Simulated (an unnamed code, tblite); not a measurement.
# [CrO3S]2- (CrSO₃ (-2)): a ladder of methods and basis sets

How do method and basis change the picture of [CrO3S]2- (CrSO₃ (-2)) (singlet)?

The runs use the unnamed code, Gaussian basis; as each input shows.

The runs, in order: GFN1-xTB, GFN2-xTB, PBE-D4/def2-TZVPD, r2SCAN-D4/def2-TZVPD, revPBE-D4/def2-TZVPD, CAM-B3LYP-D4/def2-TZVPD, r2SCAN0-D4/def2-TZVPD, PBE-QIDH/def2-TZVPD, HF/def2-TZVPD, LC-ωPBE/def2-TZVPD, B3LYP-D4/def2-TZVPD, PBE-D4/def2-SVPD, PBE0-D4/def2-SVPD, HF/STO-3G, CCSD(T)/def2-SVPD, MP2/def2-TZVPD, RPA/def2-TZVPD.

## Step 1: The relaxed structure

The geometry is that of the singlet, from an earlier relaxation (r2SCAN-D4/def2-SVPD).

5 atoms, charge -2, spin multiplicity 1.

Bond lengths: Cr1–O2 1.625 Å, Cr1–O3 1.625 Å, Cr1–O4 1.625 Å, Cr1–S5 2.201 Å. Angles: O2–Cr1–O3 109.6°, O2–Cr1–O4 109.6°, O2–Cr1–S5 109.2°, O3–Cr1–O4 109.6°, O3–Cr1–S5 109.3°, O4–Cr1–S5 109.3°.

Formally the metal is d0. No spin-orbit coupling is included. The ion is computed in the gas phase, without counter-ions or solvent.

PBE0-D4/def2-TZVPD was run before; its log isn't repeated, and its numbers join the tables.

## Step 2: GFN1-xTB

Tight binding, by tblite at 300 K electronic temperature and without a spin-polarisation term:

```python
tblite.interface.Calculator('GFN1-xTB', numbers, positions, charge=-2, uhf=0).singlepoint()
```

Energy -544.2972 eV, HOMO -0.50 eV, LUMO 1.75 eV.

## Step 3: GFN2-xTB

Tight binding, by tblite at 300 K electronic temperature and without a spin-polarisation term:

```python
tblite.interface.Calculator('GFN2-xTB', numbers, positions, charge=-2, uhf=0).singlepoint()
```

Energy -485.8145 eV, HOMO -0.44 eV, LUMO 2.32 eV.

## Step 4: PBE-D4/def2-TZVPD

start.molden holds the orbitals of an earlier run on this state, given as this run's starting guess.

in.yaml reads:

```yaml
crystal:
  periodic: [false, false, false]
  atoms:
    - {symbol: Cr, position_ang: [0.055685, 0.095891, 0.039584]}
    - {symbol: O, position_ang: [0.064451, 0.072680, 1.664339]}
    - {symbol: O, position_ang: [1.583316, 0.100261, -0.514552]}
    - {symbol: O, position_ang: [-0.718436, 1.425550, -0.483342]}
    - {symbol: S, position_ang: [-0.985024, -1.694371, -0.706029]}
basis:
  gaussian: {orbitals: def2-TZVPD, initial_orbitals: start.molden}
total_charge: -2
hamiltonian: {xc: pbe, dispersion: d4}
scf: {omitted_lower_state_checks: [starts]}
output: {orbitals: {seedname: orbitals}}
```

On the command line:

```
dft run in.yaml --threads 4 --pin off --events-out ev --progress --plain --max-ram 3916MiB
```

Log:

```text
Functional definition: PBE
  name "PBE"
  cite "Perdew, Burke & Ernzerhof, Phys. Rev. Lett. 77, 3865 (1996) doi:10.1103/PhysRevLett.77.3865"
  parent pbe
  parameter kappa = 0.804
  parameter beta = 0.06672455060314922
  exchange = pbe_x(kappa = kappa, mu = beta*pi^2/3)
  correlation = pbe_c(beta = beta)
these checks for a lower state are left out or cut short: starts
1287 factors; their error is unknown
mean field evaluation 1: about -45387.8101 eV, gradient 1.4e1 eV
mean field evaluation 2: about -45388.0371 eV, gradient 3.1e-1 eV
mean field evaluation 4: about -45388.0274 eV, gradient 4.7e-2 eV
mean field -45388.02743423 eV, -1667.9792430981 hartree, gradient 1.1e-5 eV, S^2 0.000000; 0 other end points of the search recorded, 0 dependent functions left out
reference -45388.02747677 eV, -1667.9792446613 hartree; 33, 33 occupied and 181, 181 virtual orbitals, 1287 factors
Total energy: -45388.24204886 eV, -1667.9871300402 hartree
Checks for a lower state left out: starts
```

Wall time 2.4 s (4 threads of Arm Neoverse V1, shared host).

Report: HOMO 4.10 eV, LUMO 6.00 eV. Doubts: highest occupied level lies above zero.

## Step 5: r2SCAN-D4/def2-TZVPD

Changes to in.yaml since step 4:

```diff
@@ -11,3 +11,3 @@
 total_charge: -2
-hamiltonian: {xc: pbe, dispersion: d4}
+hamiltonian: {xc: r2scan, dispersion: d4}
 scf: {omitted_lower_state_checks: [starts]}
```

The command is unchanged.

Log:

```text
Functional definition: r2SCAN
  name "r2SCAN"
  cite "Furness, Kaplan, Ning, Perdew & Sun, J. Phys. Chem. Lett. 11, 8208 (2020) doi:10.1021/acs.jpclett.0c02405"
  cite "Furness, Kaplan, Ning, Perdew & Sun, J. Phys. Chem. Lett. 11, 9248 (2020) doi:10.1021/acs.jpclett.0c03077"
  parent r2scan
  parameter k0 = 0.174
  parameter k1 = 0.065
  parameter a1 = 4.9479
  exchange = r2scan_x(k0 = k0, k1 = k1, a1 = a1)
  correlation = r2scan_c
these checks for a lower state are left out or cut short: starts
1287 factors; their error is unknown
mean field evaluation 1: about -45399.8166 eV, gradient 8.6e0 eV
mean field evaluation 2: about -45399.9013 eV, gradient 1.5e-1 eV
mean field evaluation 4: about -45399.8933 eV, gradient 4.1e-4 eV
mean field -45399.89329537 eV, -1668.4153054520 hartree, gradient 2.5e-5 eV, S^2 0.000000; 0 other end points of the search recorded, 0 dependent functions left out
reference -45399.89331069 eV, -1668.4153060148 hartree; 33, 33 occupied and 181, 181 virtual orbitals, 1287 factors
Total energy: -45399.94095201 eV, -1668.4170568012 hartree
Checks for a lower state left out: starts
```

Run time: 5 s. Hardware: 4 threads of Arm Neoverse V1, shared host.

HOMO 3.93 eV, LUMO 6.34 eV. Doubts: highest occupied level lies above zero.

## Step 6: revPBE-D4/def2-TZVPD

Changes to in.yaml since step 5:

```diff
@@ -11,3 +11,3 @@
 total_charge: -2
-hamiltonian: {xc: r2scan, dispersion: d4}
+hamiltonian: {xc: {name: revPBE}, dispersion: d4}
 scf: {omitted_lower_state_checks: [starts]}
```

The command is unchanged.

Log:

```text
Functional definition: revPBE
  name "revPBE"
  cite "Zhang & Yang, Phys. Rev. Lett. 80, 890 (1998) doi:10.1103/PhysRevLett.80.890"
  cite "Perdew, Burke & Ernzerhof, Phys. Rev. Lett. 77, 3865 (1996) doi:10.1103/PhysRevLett.77.3865"
  parameter kappa = 1.245
  parameter beta = 0.06672455060314922
  exchange = pbe_x(kappa = kappa, mu = beta*pi^2/3)
  correlation = pbe_c(beta = beta)
these checks for a lower state are left out or cut short: starts
1287 factors; their error is unknown
mean field evaluation 1: about -45397.9684 eV, gradient 1.3e1 eV
mean field evaluation 2: about -45398.1621 eV, gradient 3.0e-1 eV
mean field evaluation 4: about -45398.1525 eV, gradient 4.8e-2 eV
mean field -45398.15249055 eV, -1668.3513320548 hartree, gradient 1.3e-5 eV, S^2 0.000000; 0 other end points of the search recorded, 0 dependent functions left out
reference -45398.15254277 eV, -1668.3513339738 hartree; 33, 33 occupied and 181, 181 virtual orbitals, 1287 factors
Total energy: -45398.74478550 eV, -1668.3730984926 hartree
Checks for a lower state left out: starts
```

Wall time 2.6 s (4 threads of Arm Neoverse V1, shared host).

Report: HOMO 4.17 eV, LUMO 5.99 eV. Doubts: highest occupied level lies above zero.

## Step 7: CAM-B3LYP-D4/def2-TZVPD

Changes to in.yaml since step 6:

```diff
@@ -11,3 +11,3 @@
 total_charge: -2
-hamiltonian: {xc: {name: revPBE}, dispersion: d4}
+hamiltonian: {xc: {name: CAM-B3LYP}, dispersion: d4}
 scf: {omitted_lower_state_checks: [starts]}
```

Launched as before.

Log (excerpt; [...] marks lines left out):

```text
Functional definition: CAM-B3LYP
  name "CAM-B3LYP"
  cite "Yanai, Tew & Handy, Chem. Phys. Lett. 393, 51 (2004) doi:10.1016/j.cplett.2004.06.011"
  cite "Iikura, Tsuneda, Yanai & Hirao, J. Chem. Phys. 115, 3540 (2001) doi:10.1063/1.1383587"
  cite "Becke, Phys. Rev. A 38, 3098 (1988) doi:10.1103/PhysRevA.38.3098"
  cite "Lee, Yang & Parr, Phys. Rev. B 37, 785 (1988) doi:10.1103/PhysRevB.37.785"
  cite "Vosko, Wilk & Nusair, Can. J. Phys. 58, 1200 (1980) doi:10.1139/p80-159"
[...]
  # Exact exchange under (alpha + beta erf(omega r))/r, Becke's under what is left of 1/r.
[...]
1335 factors; their error is unknown
339 factors; integrals over basis functions are off by at most 3.3e-5 eV
[...]
mean field -45401.79568896 eV, -1668.4852171268 hartree, gradient 1.9e-5 eV, S^2 0.000000; 0 other end points of the search recorded, 0 dependent functions left out
reference -45401.79580130 eV, -1668.4852212552 hartree; 33, 33 occupied and 181, 181 virtual orbitals, 1335 factors
Total energy: -45401.98128950 eV, -1668.4920378210 hartree
Checks for a lower state left out: starts
```

Wall time 4.5 s (4 threads of Arm Neoverse V1, shared host); peak memory 0.68 GiB.

HOMO 1.87 eV, LUMO 6.78 eV. Doubts: highest occupied level lies above zero.

## Step 8: r2SCAN0-D4/def2-TZVPD

Changes to in.yaml since step 7:

```diff
@@ -11,3 +11,3 @@
 total_charge: -2
-hamiltonian: {xc: {name: CAM-B3LYP}, dispersion: d4}
+hamiltonian: {xc: {name: r2SCAN0}, dispersion: d4}
 scf: {omitted_lower_state_checks: [starts]}
```

The command is unchanged.

Log (excerpt; [...] marks lines left out):

```text
Functional definition: r2SCAN0
  name "r2SCAN0"
  cite "Bursch, Neugebauer, Ehlert & Grimme, J. Chem. Phys. 156, 134105 (2022) doi:10.1063/5.0086040"
  cite "Furness, Kaplan, Ning, Perdew & Sun, J. Phys. Chem. Lett. 11, 8208 (2020) doi:10.1021/acs.jpclett.0c02405"
  cite "Furness, Kaplan, Ning, Perdew & Sun, J. Phys. Chem. Lett. 11, 9248 (2020) doi:10.1021/acs.jpclett.0c03077"
  parent r2scan
[...]
1363 factors; their error is unknown
[...]
mean field -45395.17183314 eV, -1668.2417949151 hartree, gradient 1.4e-5 eV, S^2 0.000000; 0 other end points of the search recorded, 0 dependent functions left out
reference -45395.17184619 eV, -1668.2417953950 hartree; 33, 33 occupied and 181, 181 virtual orbitals, 1363 factors
Total energy: -45395.22957233 eV, -1668.2439167913 hartree
Checks for a lower state left out: starts
```

Wall time 7.5 s (4 threads of Arm Neoverse V1, shared host); peak memory 0.64 GiB.

From the report: HOMO 2.94 eV, LUMO 6.62 eV. Doubts: highest occupied level lies above zero.

## Step 9: PBE-QIDH/def2-TZVPD

Changes to in.yaml since step 8:

```diff
@@ -11,4 +11,3 @@
 total_charge: -2
-hamiltonian: {xc: {name: r2SCAN0}, dispersion: d4}
+hamiltonian: {xc: {name: PBE-QIDH}}
 scf: {omitted_lower_state_checks: [starts]}
-output: {orbitals: {seedname: orbitals}}
```

Launched as before.

Log (excerpt; [...] marks lines left out):

```text
Functional definition: PBE-QIDH
  name "PBE-QIDH"
  cite "Brémond, Sancho-García, Pérez-Jiménez & Adamo, J. Chem. Phys. 141, 031101 (2014) doi:10.1063/1.4890314"
  cite "Perdew, Burke & Ernzerhof, Phys. Rev. Lett. 77, 3865 (1996) doi:10.1103/PhysRevLett.77.3865"
[...]
1478 factors; integrals over basis functions are off by at most 7.9e-4 eV
[...]
mean field -45360.49399116 eV, -1666.9674077279 hartree, gradient 2.2e-6 eV, S^2 0.000000; 0 other end points of the search recorded, 0 dependent functions left out
13 core orbitals not correlated: weight in the atoms' cores, before any rotation towards them, 1.000 or more for the frozen orbitals, at most 0.000 for the correlated occupied ones
reference -45360.49400658 eV, -1666.9674082945 hartree; 20, 20 occupied and 181, 181 virtual orbitals, 1478 factors
second order -58.75298791 eV of doubles, -0.00000000 eV of singles
Total energy: -45380.07833588 eV, -1667.6871191217 hartree
Checks for a lower state left out: starts
```

Wall time 7.5 s (4 threads of Arm Neoverse V1, shared host); peak memory 0.58 GiB.

## Step 10: HF/def2-TZVPD

Changes to in.yaml since step 9:

```diff
@@ -11,3 +11,4 @@
 total_charge: -2
-hamiltonian: {xc: {name: PBE-QIDH}}
+hamiltonian: {xc: hf}
 scf: {omitted_lower_state_checks: [starts]}
+output: {orbitals: {seedname: orbitals}}
```

Launched as before.

Log:

```text
Functional definition: HF
  name "HF"
  cite "Fock, Z. Phys. 61, 126 (1930) doi:10.1007/BF01340294"
  parent pbe
  exchange = exact_x
  correlation = 0
these checks for a lower state are left out or cut short: starts
1610 factors; their error is unknown
mean field evaluation 1: about -45311.0736 eV, gradient 4.0e1 eV
mean field evaluation 2: about -45312.8758 eV, gradient 3.0e0 eV
mean field evaluation 4: about -45312.9665 eV, gradient 2.0e-3 eV
mean field -45313.47265129 eV, -1665.2394053601 hartree, gradient 1.2e-5 eV, S^2 0.000000; 0 other end points of the search recorded, 0 dependent functions left out
reference -45313.47265129 eV, -1665.2394053601 hartree; 33, 33 occupied and 181, 181 virtual orbitals, 1610 factors
Total energy: -45313.47265129 eV, -1665.2394053601 hartree
Checks for a lower state left out: starts
```

It took 2.9 s on 4 threads of Arm Neoverse V1, shared host; peak memory 0.61 GiB.

Report: HOMO 0.36 eV, LUMO 7.31 eV. Doubts: highest occupied level lies above zero.

## Step 11: LC-ωPBE/def2-TZVPD

Changes to in.yaml since step 10:

```diff
@@ -11,3 +11,3 @@
 total_charge: -2
-hamiltonian: {xc: hf}
+hamiltonian: {xc: {name: LC-wPBE}}
 scf: {omitted_lower_state_checks: [starts]}
```

The command is unchanged.

Log (excerpt; [...] marks lines left out):

```text
Functional definition: LC-wPBE
  name "LC-wPBE"
  cite "Vydrov & Scuseria, J. Chem. Phys. 125, 234109 (2006) doi:10.1063/1.2409292"
  cite "Heyd & Scuseria, J. Chem. Phys. 120, 7274 (2004) doi:10.1063/1.1668634"
  cite "Ernzerhof & Perdew, J. Chem. Phys. 109, 3313 (1998) doi:10.1063/1.476928"
  cite "Perdew, Burke & Ernzerhof, Phys. Rev. Lett. 77, 3865 (1996) doi:10.1103/PhysRevLett.77.3865"
  parent pbe
[...]
1287 factors; their error is unknown
391 factors; integrals over basis functions are off by at most 3.6e-5 eV
[...]
mean field -45389.61582262 eV, -1668.0376152945 hartree, gradient 2.8e-5 eV, S^2 0.000000; 0 other end points of the search recorded, 0 dependent functions left out
reference -45389.61582262 eV, -1668.0376152947 hartree; 33, 33 occupied and 181, 181 virtual orbitals, 1287 factors
Total energy: -45389.61582262 eV, -1668.0376152947 hartree
Checks for a lower state left out: starts
```

It took 3.4 s on 4 threads of Arm Neoverse V1, shared host.

From the report: HOMO 0.72 eV, LUMO 7.38 eV. Doubts: highest occupied level lies above zero.

[end of part 1 of 2]
